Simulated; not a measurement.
# Lu3Al (Pm-3m): cell relaxations under several functionals from a Python script

Wanted for Lu3Al (Pm-3m): cell relaxations under several functionals.

Program: an electronic-structure code, driven from Python. The levels of theory stand in the script. These are calculated values, not measurements.

## Step 1: Starting point

Symmetry: Pm-3m, No. 221, cubic system. The conventional cell has a = 4.627 Å, b = 4.627 Å, c = 4.627 Å, α = 90.00°, β = 90.00°, γ = 90.00°. Around Lu (site symmetry 4/mmm) lie 8 Lu at 3.27 Å and 4 Al at 3.27 Å. Al (site symmetry m-3m) has 12 Lu at 3.27 Å in its first shell of neighbours.

The script reads POSCAR_lu3al:

```text
Lu3Al
1.0
   4.62654991    0.00000000    0.00000000
   0.00000000    4.62654991    0.00000000
   0.00000000    0.00000000    4.62654991
Lu Al
3 1
Direct
   0.00000000    0.50000000    0.50000000
   0.50000000    0.00000000    0.50000000
   0.50000000    0.50000000    0.00000000
   0.00000000    0.00000000    0.00000000
```

## Step 2: Script

Contents of lattice_lu3al.py:

```python
"""How the lattice of Lu3Al depends on the functional."""

import warnings

import dft as az
from ase.io import read
import numpy as np

def edges_and_angles(cell):
    cell = np.asarray(cell)
    a, b, c = np.linalg.norm(cell, axis=1)
    cosines = cell[1] @ cell[2] / (b * c), cell[0] @ cell[2] / (a * c), cell[0] @ cell[1] / (a * b)
    return (a, b, c, *np.degrees(np.arccos(cosines)))

warnings.simplefilter("ignore", az.DeckWarning)

atoms = read("POSCAR_lu3al", format="vasp")
structure = az.Crystal.from_ase(atoms)

base = (
    structure.calculation()
    .kpoints(5)  # the mesh must be finer for metals
    .occupations(az.OccupationsMethod.FERMI_DIRAC, width=0.15)
    .basis(510)  # plane waves up to this kinetic energy
    .relax(cell=True, force_tolerance=0.02)  # relax until the tolerances are met
)

levels = [("blyp", "d3bj"), ("pbesol", "none"), ("lda", "none")]
print("level            a       b       c    alpha   beta  gamma  V/atom  steps")
for name, dispersion in levels:
    seen = []
    run = base.functional(name, dispersion=dispersion).session().plan()
    result = run.execute(on_event=lambda e: seen.append(e) if e["event"] == "relax_step" else None)
    cell = result.lattice.cell_ang
    label = name if dispersion == "none" else f"{name}+{dispersion}"
    print("{:13s} {:7.4f} {:7.4f} {:7.4f} {:6.2f} {:6.2f} {:6.2f}".format(label, *edges_and_angles(cell)), f"{abs(np.linalg.det(cell)) / len(result.lattice.sites):7.3f} {len(seen):5d}")
```

## Step 3: Running it

Started as:

```
$ python lattice_lu3al.py
```

What it wrote:

```text
level            a       b       c    alpha   beta  gamma  V/atom  steps
blyp+d3bj      4.5295  4.5295  4.5295  90.00  90.00  90.00  23.232     5
pbesol         4.5714  4.5714  4.5714  90.00  90.00  90.00  23.882     4
lda            4.4986  4.4986  4.4986  90.00  90.00  90.00  22.761     5
```

Wall time 59 s (1 thread of Arm Neoverse V1, shared host); peak memory 0.54 GiB.

A comment line of the script is reworded here; the code is as run.

## Step 4: The engine's runs

The 3 runs, in the order started:

```tsv
run	functional	dispersion	energy (eV/atom)	final volume (Å³/atom)	pressure (GPa)	SCF cycles in all	CPU time (s)
1	blyp	d3bj	-11203.1798	23.23	0.00	34	21
2	pbesol	none	-11089.9864	23.88	-0.04	27	17
3	lda	none	-10998.2180	22.76	-0.01	34	20
```

Energies are free energies F = E - TS of the smeared occupations. Totals under unlike functionals or potentials can't be compared directly.

## Step 5: How the relaxation of run 1 went

Relaxation path:

| step | E - E(step 1) (eV/cell) | largest force component (eV/Å) | pressure (GPa) | volume (Å³) |
| --- | --- | --- | --- | --- |
| 1 | 0.0000 | 0.0000 | -3.43 | 99.03 |
| 2 | -0.0597 | 0.0000 | 1.46 | 90.81 |
| 3 | -0.0689 | 0.0000 | -0.13 | 93.12 |
| 4 | -0.0690 | 0.0000 | 0.00 | 92.93 |
| 5 | -0.0688 | 0.0000 | 0.00 | 92.93 |

Step 1 is the start. Step 5 repeats the geometry before it on a plane-wave basis chosen anew for that cell, so its energy need not be comparable with the rows above.

|  | before | after | change |
| --- | --- | --- | --- |
| a (Å) | 4.627 | 4.530 | -2.1 % |
| b (Å) | 4.627 | 4.530 | -2.1 % |
| c (Å) | 4.627 | 4.530 | -2.1 % |
| volume (Å³/atom) | 24.76 | 23.23 | -6.2 % |
| shortest distance (Å) | 3.271 | 3.203 | -2.1 % |
| space group (0.01 Å) | Pm-3m | Pm-3m | same |

Forces and stress were held to the start's 48 operations: a distortion of lower symmetry was not tested.

## Step 6: The relaxation of run 3, step by step

The steps of the relaxation:

```csv
step,energy from step 1 (eV/cell),largest force component (eV/Å),pressure (GPa),volume (Å³)
1,0.0000,0.0000,-4.66,99.03
2,-0.1031,0.0000,2.33,87.98
3,-0.1242,0.0000,-0.25,91.38
4,-0.1245,0.0000,-0.01,91.04
5,-0.1242,0.0000,-0.01,91.04
```

Step 1 is the start. Step 5 repeats the geometry before it on a plane-wave basis chosen anew for that cell, so its energy need not be comparable with the rows above.

|  | before | after | change |
| --- | --- | --- | --- |
| a (Å) | 4.627 | 4.499 | -2.8 % |
| b (Å) | 4.627 | 4.499 | -2.8 % |
| c (Å) | 4.627 | 4.499 | -2.8 % |
| volume (Å³/atom) | 24.76 | 22.76 | -8.1 % |
| shortest distance (Å) | 3.271 | 3.181 | -2.8 % |
| space group (0.01 Å) | Pm-3m | Pm-3m | same |

Forces and stress were held to the start's 48 operations: a distortion of lower symmetry was not tested.

## Step 7: Results

```
      quantity                                  value
 runs compared                                      3
relaxed volume  22.76 (lda) to 23.88 Å³/atom (pbesol)
```

From smallest to largest: LDA (22.76 Å³ an atom, -8.1 % against the start), BLYP+D3BJ (23.23 Å³ an atom, -6.2 % against the start) and PBEsol (23.88 Å³ an atom, -3.5 % against the start). The spread is 4.9 % in volume. In run 1, the volume shrank by 6.2 % over 3 moves, and the space group stayed Pm-3m. In run 3, the volume shrank by 8.1 % over 3 moves, and the space group stayed Pm-3m. What to keep in mind:
- Forces vanish by symmetry, so the ions can't move, and the end may be a saddle.
- BLYP and dispersion corrections can be off by several per cent in the lattices of metals, and by several GPa in the pressure at a fixed cell.
- For a metal this k-point mesh is coarse: on a finer one energies can move by several to tens of meV an atom and pressures by half a GPa or more, differences at one mesh by less.
- The structure comes from a database of computed cells and needn't be a stable or known phase.
